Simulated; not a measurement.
# Ge2F3: what a guessed cell relaxes into

The task: take a trial cell of Ge2F3 to zero force and stress.

Computed with an electronic-structure code (DFT PBE, scalar-relativistic, plane waves, PAW, unless a step's input says otherwise).

2 further runs of the same task are left out: 1 that didn't finish, 1 set aside as unsound or not needed.

## 1. The starting structure

Symmetry: P4mm, No. 99, tetragonal system. Conventional cell: a = 3.564 Å, b = 3.564 Å, c = 5.250 Å, α = 90.00°, β = 90.00°, γ = 90.00°. Around Ge (site symmetry 4mm) lie 5 F at 2.28 to 2.36 Å. Ge (site symmetry 4mm) is surrounded by 8 F at 2.37 to 2.52 Å. F (site symmetry 2mm) is surrounded by 4 Ge at 2.28 to 2.37 Å and 2 F at 2.31 Å. F (site symmetry 4mm) has 4 F at 2.31 Å and 5 Ge at 2.36 to 2.52 Å as nearest neighbours.

Coordinates:

```cif
data_structure
_symmetry_space_group_name_H-M 'P 1'
_symmetry_Int_Tables_number 1
_cell_length_a 3.5643
_cell_length_b 3.5643
_cell_length_c 5.2497
_cell_angle_alpha 90.000
_cell_angle_beta 90.000
_cell_angle_gamma 90.000
_cell_volume 66.69
loop_
_atom_site_label
_atom_site_type_symbol
_atom_site_fract_x
_atom_site_fract_y
_atom_site_fract_z
_atom_site_occupancy
Ge1 Ge 0.00000 0.00000 0.72113 1
Ge2 Ge 0.50000 0.50000 0.28981 1
F1 F 0.50000 0.00000 0.99346 1
F2 F 0.00000 0.50000 0.99346 1
F3 F 0.00000 0.00000 0.27214 1
```

A structure generator made this guess: species swapped into a database cell of Cu3Te2 (P4mm, No. 99), with F on the Cu sites and Ge on the Te sites. Lengths come from tabulated atomic sizes and are only a guess.

## 2. The guess as it stands, on a coarse mesh

File input.yaml:

```yaml
crystal:
  lattice:
    - [3.56425794, 0.0, 0.0]
    - [0.0, 3.56425794, 0.0]
    - [0.0, 0.0, 5.24972009]
  atoms:
    - { symbol: Ge, position: [0.0, 0.0, 0.72112864] }
    - { symbol: Ge, position: [0.5, 0.5, 0.28981033] }
    - { symbol: F, position: [0.5, 0.0, 0.99346125] }
    - { symbol: F, position: [0.0, 0.5, 0.99346125] }
    - { symbol: F, position: [0.0, 0.0, 0.27213845] }
basis:
  ecutwfc: 420
kpoints:
  mp_grid: { grid: [6, 6, 4] }
hamiltonian:
  xc: pbe
scf:
  occupations: { method: gaussian, width: 0.1 }
  lower_state_search: "off"
output:
  forces: true
  stress: true
  eigenvalues: true
```

Command:

```console
$ dft run input.yaml --threads 1 --pin off --max-ram 2560MiB --backend cpu --events-out ev --progress --plain --runs-dir out
```

The log of the run, cut to the lines that bear on the results:

```text
Warning: RAYON_NUM_THREADS=1 ignored (pool sized by the plan → 1); use --threads N
[...]
Pseudopotentials: kind: paw
Pseudopotential: Ge, paw, valence charge 14, recommended cutoff 420 eV (normal), Ge.paw
Pseudopotential: F, paw, valence charge 7, recommended cutoff 420 eV (normal), F.paw
Functional definition: PBE
[...]
Crystal: 5 atoms, lattice volume = 66.692 Å³
Basis set: ecut = 420 eV, 1277 PW (Γ), exchange–correlation on 48×48×72 points (8 copies of the dense FFT grid, shifted against one another)
Bands: 30, of which v1, the nominal top of the filled ones, is band 25 counted from 1 (24 counted from 0)
Symmetry: 8 space group operations
Space group: P4mm (ITA 99), of the structure as read, at distance tolerance 4.1e-5 Å
[...]
SCF converged after 9 iterations
Free energy (F): -11012.492386 eV
[...]
E sigma→0 (E₀):  -11012.485908 eV
Entropy (-TS):   -0.012956 eV (-2.591 meV/atom)
Fermi energy:    8.733488 eV
[...]
--- Forces (eV/Å), atoms counted from 1 ---
  atom   1  Ge     0.00000000    -0.00000000     0.68422398
  atom   2  Ge    -0.00000000     0.00000000    -1.19561459
  atom   3  F     -0.00000000     0.00000000    -0.85011827
  atom   4  F     -0.00000000    -0.00000000    -0.85011827
  atom   5  F      0.00000000     0.00000000     2.21160619
[...]
--- Stress (GPa, compression-positive) ---
        5.158943       0.000000       0.000000
        0.000000       5.158943       0.000000
        0.000000       0.000000       9.313811
  P = ⅓ Tr σ = 6.5439 GPa (65.439 kbar)
--- Band table (eV; the first three rows and the last of 30) ---
[...]
```

Wall time 6 s (1 thread of Arm Neoverse V1, shared host); peak memory 0.3 GiB.

From the probe: pressure 6.5 GPa, largest force 2.21 eV/Å, gap on this mesh none (metal). A cheap, loose relaxation comes first.

(Part 1 of 3 ends here.)
